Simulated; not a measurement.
# NaB15: one candidate structure, part 2 of 3

Where does NaB15 go from the start given, structure listed in a database for this formula (Imma, No. 74)?

DFT PBE, scalar-relativistic, plane waves, PAW.

**3. Full relaxation**

input.yaml, as its differences from that of step 2:

```diff
@@ -41,3 +41,3 @@
 kpoints:
-  mp_grid: { grid: [4, 4, 4] }
+  mp_grid: { grid: [8, 8, 8] }
 hamiltonian:
@@ -45,4 +45,3 @@
 scf:
-  occupations: { method: gaussian, width: 0.1 }
-  lower_state_search: "off"
+  occupations: { method: gaussian, width: 0.01 }
 output:
@@ -51 +50,6 @@
   eigenvalues: true
+relax:
+  adjacent_minimum: "off"
+  f_tol: 0.01
+  max_steps: 80
+  cell: { stress_tol: 0.05 }
```

Command:

```bash
> dft run input.yaml --threads 4 --pin off --max-ram 10240MiB --backend cpu --events-out ev --progress --plain --runs-dir out
```

Log:

```text
Warning: RAYON_NUM_THREADS=4 ignored (pool sized by the plan → 4); use --threads N
Engine: dft, x86_64-unknown-linux-gnu
Pseudopotentials: kind: paw
Pseudopotential: Na, paw, valence charge 9, recommended cutoff 420 eV (normal), Na.paw
Pseudopotential: B, paw, valence charge 3, recommended cutoff 420 eV (normal), B.paw
Functional definition: PBE
  parameter kappa = 0.804
  parameter beta = 0.06672455060314922
  exchange = pbe_x(kappa = kappa, mu = beta*pi^2/3)
  correlation = pbe_c(beta = beta)
Crystal: 32 atoms, lattice volume = 252.410 Å³
Basis set: ecut = 420 eV, 4919 PW (Γ), exchange–correlation on 100×100×100 points (8 copies of the dense FFT grid, shifted against one another)
Bands: 86, of which v1, the nominal top of the filled ones, is band 54 counted from 1 (53 counted from 0)
Symmetry: 8 space group operations
Space group: Imma (ITA 74), of the structure as read, at distance tolerance 6.3e-5 Å
k-points: 95 of 512
Non-local potential: Na, projectors of the file, l = 0: 3, l = 1: 2, l = 2: 1
Non-local potential: B, projectors of the file, l = 0: 2, l = 1: 2, l = 2: 1
PAW form: soft (Blöchl's): semilocal exchange-correlation on the pseudo side does not see the compensation charge
PAW one-centre angular grid: Na, 110 points (default); XC on 64 Gauss nodes
PAW one-centre angular grid: B, 110 points (default); XC on 64 Gauss nodes
Initial density: superposition of atomic densities (neutral atoms: chi_scale 0, normalization atom), corrected by the library's trained network
Initial wavefunctions: pseudopotential atomic-orbital guess
Functional: x = pbe(κ = 0.804, μ = 0.2195149727645171), c = pbe(β = 0.06672455060314922)
SCF iter   1: F=—  HF=-7651.960057 eV  |F-HF|=—  |Δ(HF+E_count)|=         —  Δρ=7.44e-3  dr2=3.84e-1  ethr=1.77e-3  ⟨swp⟩=6.6  Hψ=34535  notcnv=0  defer=1671
preconditioner: auto → Resta (q_TF=auto, 2.368 Å⁻¹)  ε∞=3.9  [insulator: Δε(μ)=0.049 eV  Ē_g=14.011 eV  σ=0.010 eV  W_gap=1.00  n_scr=58 (ndim 8)  ℏωp=23.8 eV  f_vac=0.000  D(μ)=0.00/eV (n_scr^D=0)  ε∞_Penn≈3.9]
SCF iter   2: F=—  HF=-7651.876134 eV  |F-HF|=—  |Δ(HF+E_count)|=   8.39e-2  Δρ=3.69e-3  dr2=5.13e-2  ethr=3.56e-4  ⟨swp⟩=2.0  Hψ=10001  notcnv=0  defer=2553
SCF iter   3: F=—  HF=-7651.865241 eV  |F-HF|=—  |Δ(HF+E_count)|=   1.09e-2  Δρ=1.20e-3  dr2=4.13e-3  ethr=4.75e-5  ⟨swp⟩=2.0  Hψ=8395  notcnv=0  defer=2553
SCF iter   4: F=—  HF=-7651.864979 eV  |F-HF|=—  |Δ(HF+E_count)|=   2.62e-4  Δρ=2.87e-4  dr2=3.20e-4  ethr=3.83e-6  ⟨swp⟩=2.1  Hψ=9503  notcnv=0  defer=2553
SCF iter   5: F=—  HF=-7651.864990 eV  |F-HF|=—  |Δ(HF+E_count)|=   1.12e-5  Δρ=9.93e-5  dr2=2.75e-5  ethr=2.96e-7  ⟨swp⟩=2.0  Hψ=9057  notcnv=0  defer=2553
SCF iter   6: F=—  HF=-7651.864977 eV  |F-HF|=—  |Δ(HF+E_count)|=   1.30e-5  Δρ=1.99e-5  dr2=8.52e-7  ethr=2.54e-8  ⟨swp⟩=2.0  Hψ=11673  notcnv=0  defer=2553
SCF iter   7: F=-7651.864977 eV  HF=-7651.864977 eV  |F-HF|=2.04e-9  |Δ(HF+E_count)|=   2.23e-7  Δρ=4.71e-6  dr2=4.72e-8  ethr=9.26e-11  ⟨swp⟩=12.0  Hψ=46937  notcnv=0
SCF 1 converged in 7 iterations: F = -7651.864977 eV  dr2 = 4.72e-8
relax step   1: F+E_penalty+E_count = -7651.86497715 eV  Δ(F+E_penalty+E_count) = +0.000e0 eV  max|allowed force component| = 1.803e-1 eV/Å  Δτ_max = 0.0000 Å  P = +0.954 GPa  Ω = 252.410 Å³  (7 SCF iters, dr2 threshold 1.00e-7 eV, accepted)
Crystal: 32 atoms, lattice volume = 253.109 Å³
Initial density: handed on by an earlier stage of this run
Initial wavefunctions: those handed on with the density
iter 1 solved again at ethr=3.72e-6 eV; its pass at ethr=3.10e-3 eV (dr2=4.02e-3 eV) is discarded
SCF iter   1: F=—  HF=-7651.875399 eV  |F-HF|=—  |Δ(HF+E_count)|=         —  Δρ=1.19e-3  dr2=3.93e-3  ethr=3.72e-6  ⟨swp⟩=6.0  Hψ=29670  notcnv=0  defer=5
preconditioner: auto → Kerker (q_TF=auto, 2.367 Å⁻¹)  [metal: Δε(μ)=0.004 eV  Ē_g=13.997 eV  σ=0.010 eV  W_gap=0.24  n_scr=58 (ndim 8)  ℏωp=23.8 eV  f_vac=0.000  D(μ)=2.61/eV (n_scr^D=14)]
SCF iter   2: F=—  HF=-7651.874762 eV  |F-HF|=—  |Δ(HF+E_count)|=   6.37e-4  Δρ=6.65e-4  dr2=1.23e-3  ethr=3.64e-6  ⟨swp⟩=1.1  Hψ=8178  notcnv=0  defer=1
SCF iter   3: F=—  HF=-7651.874431 eV  |F-HF|=—  |Δ(HF+E_count)|=   3.31e-4  Δρ=7.76e-5  dr2=2.73e-5  ethr=1.14e-6  ⟨swp⟩=2.7  Hψ=11595  notcnv=0  defer=1
SCF iter   4: F=—  HF=-7651.874430 eV  |F-HF|=—  |Δ(HF+E_count)|=   1.43e-6  Δρ=2.80e-5  dr2=3.40e-6  ethr=2.96e-9  ⟨swp⟩=9.6  Hψ=42006  notcnv=0
SCF iter   5: F=-7651.874430 eV  HF=-7651.874430 eV  |F-HF|=8.67e-8  |Δ(HF+E_count)|=   2.82e-7  Δρ=6.11e-6  dr2=2.14e-7  ethr=2.96e-9  ⟨swp⟩=4.3  Hψ=26846  notcnv=0
SCF 2 converged in 5 iterations: F = -7651.874430 eV  dr2 = 2.14e-7
relax step   2: F+E_penalty+E_count = -7651.87443006 eV  Δ(F+E_penalty+E_count) = -9.453e-3 eV  max|allowed force component| = 1.059e-1 eV/Å  Δτ_max = 0.0093 Å  P = +0.328 GPa  Ω = 253.109 Å³  energy of the carried Pulay correction = -1.383e-3 eV  (5 SCF iters, dr2 threshold 3.20e-6 eV, accepted)
Crystal: 32 atoms, lattice volume = 253.572 Å³
iter 1 solved again at ethr=7.00e-6 eV; its pass at ethr=3.10e-3 eV (dr2=7.56e-3 eV) is discarded
SCF iter   1: F=—  HF=-7651.881327 eV  |F-HF|=—  |Δ(HF+E_count)|=         —  Δρ=1.69e-3  dr2=7.50e-3  ethr=7.00e-6  ⟨swp⟩=4.6  Hψ=32049  notcnv=0
preconditioner: auto → Resta (q_TF=auto, 2.367 Å⁻¹)  ε∞=3.9  [insulator: Δε(μ)=0.015 eV  Ē_g=13.985 eV  σ=0.010 eV  W_gap=0.69  n_scr=58 (ndim 8)  ℏωp=23.8 eV  f_vac=0.000  D(μ)=0.97/eV (n_scr^D=0)  ε∞_Penn≈3.9]
SCF iter   2: F=—  HF=-7651.879713 eV  |F-HF|=—  |Δ(HF+E_count)|=   1.61e-3  Δρ=8.29e-4  dr2=1.30e-3  ethr=6.94e-6  ⟨swp⟩=2.1  Hψ=11295  notcnv=0
SCF iter   3: F=—  HF=-7651.879402 eV  |F-HF|=—  |Δ(HF+E_count)|=   3.11e-4  Δρ=1.52e-4  dr2=4.78e-5  ethr=1.21e-6  ⟨swp⟩=2.4  Hψ=11897  notcnv=0
SCF iter   4: F=—  HF=-7651.879367 eV  |F-HF|=—  |Δ(HF+E_count)|=   3.54e-5  Δρ=2.55e-5  dr2=2.72e-6  ethr=4.43e-8  ⟨swp⟩=2.7  Hψ=12951  notcnv=0
SCF iter   5: F=-7651.879366 eV  HF=-7651.879367 eV  |F-HF|=3.13e-7  |Δ(HF+E_count)|=   1.82e-7  Δρ=1.05e-5  dr2=5.19e-7  ethr=8.87e-10  ⟨swp⟩=8.3  Hψ=36126  notcnv=0
SCF 3 converged in 5 iterations: F = -7651.879366 eV  dr2 = 5.19e-7
relax step   3: F+E_penalty+E_count = -7651.87936642 eV  Δ(F+E_penalty+E_count) = -4.936e-3 eV  max|allowed force component| = 2.693e-2 eV/Å  Δτ_max = 0.0108 Å  P = -0.182 GPa  Ω = 253.572 Å³  energy of the carried Pulay correction = -2.298e-3 eV  (5 SCF iters, dr2 threshold 9.58e-7 eV, accepted)
[... 9 lines left out ...]
relax step   4: F+E_penalty+E_count = -7651.88056271 eV  Δ(F+E_penalty+E_count) = -1.196e-3 eV  max|allowed force component| = 9.786e-3 eV/Å  Δτ_max = 0.0049 Å  P = -0.070 GPa  Ω = 253.329 Å³  energy of the carried Pulay correction = -1.818e-3 eV  (5 SCF iters, dr2 threshold 1.88e-7 eV, accepted)
[... 8 lines left out ...]
relax step   5: F+E_penalty+E_count = -7651.88084640 eV  Δ(F+E_penalty+E_count) = -2.837e-4 eV  max|allowed force component| = 3.533e-3 eV/Å  Δτ_max = 0.0018 Å  P = +0.000 GPa  Ω = 253.236 Å³  energy of the carried Pulay correction = -1.635e-3 eV  (4 SCF iters, dr2 threshold 1.01e-7 eV, accepted)
[... 8 lines left out ...]
relax step   6: F+E_penalty+E_count = -7651.88085274 eV  Δ(F+E_penalty+E_count) = -6.333e-6 eV  max|allowed force component| = 6.870e-4 eV/Å  Δτ_max = 0.0006 Å  P = +0.000 GPa  Ω = 253.240 Å³  energy of the carried Pulay correction = -1.643e-3 eV  (4 SCF iters, dr2 threshold 6.56e-9 eV, accepted)
Initial wavefunctions: pseudopotential atomic-orbital guess (no wavefunctions were taken with the density)
iter 1 solved again at ethr=2.76e-8 eV; its pass at ethr=3.10e-3 eV (dr2=2.98e-5 eV) is discarded
SCF iter   1: F=—  HF=-7651.882604 eV  |F-HF|=—  |Δ(HF+E_count)|=         —  Δρ=5.05e-5  dr2=2.21e-7  ethr=2.76e-8  ⟨swp⟩=5.7  Hψ=63338  notcnv=0
SCF iter   2: F=—  HF=-7651.882606 eV  |F-HF|=—  |Δ(HF+E_count)|=   1.75e-6  Δρ=2.56e-5  dr2=5.27e-8  ethr=2.05e-10  ⟨swp⟩=2.4  Hψ=13380  notcnv=0
SCF iter   3: F=—  HF=-7651.882617 eV  |F-HF|=—  |Δ(HF+E_count)|=   1.10e-5  Δρ=4.31e-6  dr2=3.39e-9  ethr=4.88e-11  ⟨swp⟩=2.1  Hψ=12241  notcnv=0
SCF iter   4: F=-7651.882617 eV  HF=-7651.882617 eV  |F-HF|=1.27e-10  |Δ(HF+E_count)|=   2.87e-7  Δρ=3.42e-7  dr2=1.36e-10  ethr=1.00e-12  ⟨swp⟩=4.1  Hψ=32715  notcnv=0
SCF 7 converged in 4 iterations: F = -7651.882617 eV  dr2 = 1.36e-10
relax step   7: F+E_penalty+E_count = -7651.88261686 eV  Δ(F+E_penalty+E_count) = -1.764e-3 eV  max|allowed force component| = 7.703e-4 eV/Å  Δτ_max = 0.0000 Å  P = +0.007 GPa  Ω = 253.240 Å³  stress off target by 2.28e-2 GPa  SCF on the basis re-selected at this cell (its energy is not comparable with the rows above)  (4 SCF iters)
basis re-selected at this cell: Δ(F+E_penalty+E_count) = -1.764e-3 eV, ΔP = +0.007 GPa vs the last step (what re-selecting the basis moved, of the pressure what is left beyond the Pulay correction that the steps carried, after the strain that the cell walked since its last selection, with what the two solves' SCF thresholds leave and, on support functions, any second-order correction that the steps lacked; it is no measure of the basis error at this ecutwfc). This SCF's stress stands 2.28e-2 GPa from its target on what of the cell is left free (relax.cell.stress_tol is 5.00e-2 GPa) and its largest allowed force component is 7.70e-4 eV/Å (relax.f_tol is 1.00e-2 eV/Å): within both
SCF converged after 4 iterations
Free energy (F): -7651.882617 eV
Harris-Foulkes:  -7651.882617 eV  (|F-HF|=1.27e-10)
Internal energy: -7651.882608 eV  (E = F + TS)
E sigma→0 (E₀):  -7651.882612 eV
Entropy (-TS):   -0.000009 eV (-0.000 meV/atom)
Fermi energy:    8.212794 eV
--- Per-component energies (eV) ---
  E_band       = -145.730809
  E_kinetic    = 1722.348908
  E_local      = -3232.980643  (includes V_loc(G=0)·N_el)
  E_nonlocal   = 576.744582
  E_hartree    = 1099.958885
  E_xc         = -1048.040061
  E_vxc        = -1252.090130  (∫ρ·V_xc dr)
  E_paw        = -2884.656239  (= ΣΔE_a)
  E_vpaw       = -159.671407  (= ΣTr[D̂ρ^β])
  E_aug_tail   = -0.000133  (compensation charges beyond the density's cutoff)
  E_ewald      = -3885.257907
  E_smearing   = -0.000009  (= −TS)
  E_closure    = -0.000000  (closes the sum)
  Σ components = -7651.882617   (vs F -7651.882617, Δ=0.00e0)
--- Forces (eV/Å), atoms counted from 1 ---
  atom   1  Na     0.00000000     0.00000000    -0.00034153
  atom   2  Na     0.00000000     0.00000000     0.00034153
  atom   3  B      0.00000000     0.00000000    -0.00032822
  atom   4  B      0.00000000     0.00000000     0.00032822
  atom   5  B      0.00000000    -0.00005276    -0.00006772
  atom   6  B      0.00000000     0.00005276     0.00006772
  atom   7  B      0.00000000     0.00005276    -0.00006772
  atom   8  B      0.00000000    -0.00005276     0.00006772
  atom   9  B      0.00000000    -0.00031597    -0.00020354
  atom  10  B      0.00000000     0.00031597     0.00020354
  atom  11  B      0.00000000     0.00031597    -0.00020354
  atom  12  B      0.00000000    -0.00031597     0.00020354
  atom  13  B      0.00000000     0.00077027    -0.00010653
  atom  14  B      0.00000000    -0.00077027     0.00010653
  atom  15  B      0.00000000    -0.00077027    -0.00010653
  atom  16  B      0.00000000     0.00077027     0.00010653
  atom  17  B     -0.00049020    -0.00003005     0.00017109
  atom  18  B     -0.00049020     0.00003005    -0.00017109
  atom  19  B      0.00049020     0.00003005     0.00017109
  atom  20  B      0.00049020    -0.00003005    -0.00017109
  atom  21  B      0.00049020     0.00003005    -0.00017109
  atom  22  B      0.00049020    -0.00003005     0.00017109
  atom  23  B     -0.00049020    -0.00003005    -0.00017109
  atom  24  B     -0.00049020     0.00003005     0.00017109
  atom  25  B      0.00017593    -0.00017109    -0.00011151
  atom  26  B      0.00017593     0.00017109     0.00011151
  atom  27  B     -0.00017593     0.00017109    -0.00011151
  atom  28  B     -0.00017593    -0.00017109     0.00011151
  atom  29  B     -0.00017593     0.00017109     0.00011151
  atom  30  B     -0.00017593    -0.00017109    -0.00011151
  atom  31  B      0.00017593    -0.00017109     0.00011151
  atom  32  B      0.00017593     0.00017109    -0.00011151
  max |Σ_I F_I| component: 6.07e-18 eV/Å
--- Stress (GPa, compression-positive) ---
        0.007702       0.000000       0.000000
        0.000000       0.022780       0.000000
        0.000000       0.000000      -0.009481
  P = ⅓ Tr σ = 0.0070 GPa (0.070 kbar)
--- Band table (eV; the first three rows and the last of 95) ---
  k-point 0: bands = ["-43.4179", "-43.4140", "-15.3863", "-15.3856", "-15.3785", "-15.3405", "-15.3294", "-15.3283", "-7.0446", "-6.1335", "-3.9029", "-3.4784", "-3.2706", "-2.8531", "-2.4918", "-2.4324", "-2.3109", "-1.6079", "-0.9734", "-0.8197", "-0.5092", "0.2304", "0.6009", "1.2381", "1.6518", "1.9747", "2.3573", "2.5412", "2.7975", "2.9041", "3.1605", "3.2215", "3.8724", "3.9008", "4.1832", "4.3725", "4.3948", "4.4406", "4.4615", "4.6482", "4.6821", "5.1455", "5.3804", "5.5317", "5.8056", "5.9061", "6.0638", "6.1152", "6.7027", "6.9256", "7.0365", "7.1198", "7.2075", "7.7102", "9.1438", "10.1818", "10.6415", "10.6493", "11.4308", "11.5889", "11.5896", "12.3018", "12.3954", "12.7879", "12.9194", "13.2294", "13.5051", "14.0074", "14.0603", "14.4684", "14.9806", "15.3509", "15.4569", "15.6195", "15.6659", "15.9772", "16.1126", "16.2833", "16.4100", "16.4129", "16.9872", "17.1254", "17.1500", "17.1782", "17.7781", "17.9439"]
  k-point 1: bands = ["-43.4178", "-43.4142", "-15.3889", "-15.3862", "-15.3741", "-15.3401", "-15.3308", "-15.3288", "-7.0024", "-6.1529", "-3.9344", "-3.4656", "-3.2598", "-3.0072", "-2.6262", "-2.5120", "-2.3086", "-1.6719", "-0.7083", "-0.5859", "-0.2429", "0.3624", "0.6606", "1.2608", "1.3260", "1.7342", "2.4259", "2.5195", "2.7119", "2.7452", "3.0819", "3.3740", "3.6415", "3.9881", "4.1875", "4.2379", "4.5766", "4.6442", "4.6899", "4.7804", "4.8795", "5.0759", "5.3225", "5.4721", "5.7485", "5.7886", "6.0767", "6.1068", "6.7499", "6.8115", "6.8749", "7.1072", "7.2157", "7.5468", "9.0646", "10.1766", "10.2296", "11.1926", "11.3833", "11.4943", "11.7762", "12.4067", "12.4526", "12.5072", "12.9939", "13.4684", "13.5762", "13.8616", "14.1219", "14.5062", "14.9754", "15.2362", "15.4817", "15.7043", "15.7401", "15.7994", "16.0547", "16.2944", "16.4398", "16.6780", "16.7276", "16.8376", "17.2195", "17.5332", "17.7739", "17.8104"]
  k-point 2: bands = ["-43.4173", "-43.4146", "-15.3916", "-15.3878", "-15.3661", "-15.3388", "-15.3347", "-15.3301", "-6.8823", "-6.2165", "-3.9882", "-3.5292", "-3.2864", "-3.2823", "-2.7816", "-2.7260", "-2.1079", "-1.7385", "-0.2579", "-0.1005", "0.3279", "0.4707", "0.8802", "0.9330", "1.3150", "1.5196", "2.1040", "2.2543", "2.4384", "2.7853", "3.0374", "3.2970", "3.5257", "4.0444", "4.2382", "4.4487", "4.5189", "4.7498", "4.9131", "5.0354", "5.0354", "5.2142", "5.2760", "5.5698", "5.5748", "5.7909", "6.0991", "6.1139", "6.2383", "6.7263", "6.8514", "6.8924", "7.1406", "7.2674", "9.0718", "10.0076", "10.1297", "11.0172", "11.6377", "11.8130", "12.0379", "12.1844", "12.5319", "12.8848", "13.1009", "13.3616", "13.4187", "13.7898", "14.2960", "14.3993", "15.0150", "15.2635", "15.3038", "15.4788", "15.7961", "15.8655", "16.0706", "16.4896", "16.5739", "16.6683", "16.9405", "17.0498", "17.1315", "17.3330", "17.4231", "17.7782"]
  k-point 94: bands = ["-43.4179", "-43.4140", "-15.3864", "-15.3856", "-15.3787", "-15.3410", "-15.3294", "-15.3280", "-6.6959", "-6.3921", "-4.9955", "-3.5909", "-3.0769", "-2.5457", "-2.1247", "-2.0147", "-1.8810", "-1.0827", "-1.0073", "-0.3368", "-0.0848", "0.4490", "0.6242", "0.8749", "1.1931", "1.4990", "1.7197", "1.7375", "1.9361", "2.5700", "2.6314", "2.7966", "3.4366", "3.7679", "3.9551", "3.9586", "4.2854", "4.4304", "4.4600", "4.7194", "5.5086", "5.9301", "6.0513", "6.3517", "6.3560", "6.4564", "6.5947", "6.6788", "6.6913", "6.6915", "6.9441", "7.2607", "7.3927", "8.0827", "8.2539", "9.7551", "10.3413", "11.4159", "11.8034", "11.8586", "12.4699", "12.7158", "12.9242", "13.0222", "13.4056", "13.8208", "13.8790", "14.1583", "14.1646", "14.2719", "14.5125", "14.8070", "14.8917", "14.9960", "15.1244", "15.4267", "15.5474", "15.6355", "15.6760", "16.2708", "16.3116", "16.3913", "16.7786", "16.8396", "16.9874", "17.1504"]
--- Relaxed structure (6 steps of the walk, 6 accepted, 1 SCFs on fresh bases) ---
  F+E_penalty+E_count = -7651.88261686 eV   max|allowed force component| = 7.703e-4 eV/Å   (the final SCF, on the basis selected at the relaxed cell)
  cell:  # Å, volume = 253.2404 Å³
    - [-2.922869613256194, 5.148623477870305, 4.206998747281089]
    - [2.922869613256194, -5.148623477870305, 4.206998747281089]
    - [2.922869613256194, 5.148623477870305, -4.206998747281089]
  atoms:
    - { symbol: Na, position: [0.9112584970245046, 0.6612584970245046, 0.2500000000000001] }
    - { symbol: Na, position: [0.08874150297549549, 0.3387415029754955, 0.75] }
    - { symbol: B, position: [0.5030404849434742, 0.2530404849434742, 0.25000000000000006] }
    - { symbol: B, position: [0.4969595150565258, 0.7469595150565258, 0.75] }
    - { symbol: B, position: [0.5517891095285973, 0.1529900131269075, 0.39879909640168976] }
    - { symbol: B, position: [0.44821089047140283, 0.8470099868730925, 0.6012009035983104] }
    - { symbol: B, position: [0.2541909167252177, 0.15299001312690752, 0.10120090359831024] }
    - { symbol: B, position: [0.7458090832747825, 0.8470099868730926, 0.8987990964016899] }
    - { symbol: B, position: [0.2889300684747519, 0.9537375403535946, 0.3351925281211572] }
    - { symbol: B, position: [0.7110699315252481, 0.046262459646405366, 0.6648074718788428] }
    - { symbol: B, position: [0.11854501223243752, 0.9537375403535946, 0.16480747187884298] }
    - { symbol: B, position: [0.8814549877675626, 0.04626245964640543, 0.8351925281211572] }
    - { symbol: B, position: [0.7485139530412115, 0.39384243602100016, 0.35467151702021116] }
    - { symbol: B, position: [0.2514860469587886, 0.6061575639789999, 0.6453284829797887] }
    - { symbol: B, position: [0.539170919000789, 0.39384243602100016, 0.1453284829797888] }
    - { symbol: B, position: [0.46082908099921116, 0.6061575639789999, 0.8546715170202113] }
    - { symbol: B, position: [0.28674843468965044, 0.995293101091745, 0.6127881452915451] }
    - { symbol: B, position: [0.7132515653103495, 0.32603971060189463, 0.7085446664020943] }
    - { symbol: B, position: [0.8825049558001998, 0.6739602893981054, 0.8872118547084551] }
    - { symbol: B, position: [0.11749504419980022, 0.004706898908255208, 0.7914553335979057] }
    - { symbol: B, position: [0.7132515653103495, 0.004706898908255153, 0.387211854708455] }
    - { symbol: B, position: [0.2867484346896504, 0.6739602893981054, 0.2914553335979056] }
    - { symbol: B, position: [0.11749504419980016, 0.3260397106018946, 0.112788145291545] }
    - { symbol: B, position: [0.8825049558002, 0.995293101091745, 0.20854466640209446] }
    - { symbol: B, position: [0.4556511517067849, 0.28432430037728307, 0.6665782423804255] }
    - { symbol: B, position: [0.5443488482932153, 0.21092709067364057, 0.8286731486704982] }
    - { symbol: B, position: [0.11774605799685761, 0.7890729093263595, 0.8334217576195746] }
    - { symbol: B, position: [0.8822539420031424, 0.715675699622717, 0.6713268513295019] }
    - { symbol: B, position: [0.5443488482932153, 0.7156756996227172, 0.3334217576195746] }
    - { symbol: B, position: [0.455651151706785, 0.7890729093263595, 0.17132685132950193] }
    - { symbol: B, position: [0.8822539420031424, 0.21092709067364057, 0.1665782423804254] }
    - { symbol: B, position: [0.11774605799685756, 0.28432430037728307, 0.32867314867049824] }
```

Run time: 2.4 min. Hardware: 4 threads of Intel Xeon 6975P-C (Granite Rapids), shared host; peak memory 2 GiB.

Step by step:

```csv
step,energy from step 1 (eV/cell),largest force component (eV/Å),pressure (GPa),volume (Å³)
1,0.0000,0.1803,0.95,252.41
2,-0.0095,0.1059,0.33,253.11
3,-0.0144,0.0269,-0.18,253.57
4,-0.0156,0.0098,-0.07,253.33
5,-0.0159,0.0035,0.00,253.24
6,-0.0159,0.0007,0.00,253.24
7,-0.0176,0.0008,0.01,253.24
```

Step 1 is the start. Step 7 repeats the geometry before it on a plane-wave basis chosen anew for that cell, so its energy need not be comparable with the rows above.

|  | before | after | change |
| --- | --- | --- | --- |
| a (Å) | 7.253 | 7.263 | +0.1 % |
| b (Å) | 7.253 | 7.263 | +0.1 % |
| c (Å) | 7.253 | 7.263 | +0.1 % |
| β (°) | 89.94 | 89.71 | -0.3 % |
| γ (°) | 108.96 | 109.21 | +0.2 % |
| volume (Å³/atom) | 7.89 | 7.91 | +0.3 % |
| shortest distance (Å) | 1.601 | 1.602 | 0.0 % |
| space group (0.01 Å) | Imma | Imma | same |

The run keeps the 8 symmetry operations of the start, so it could not have lowered the symmetry.

[end of part 2 of 3]
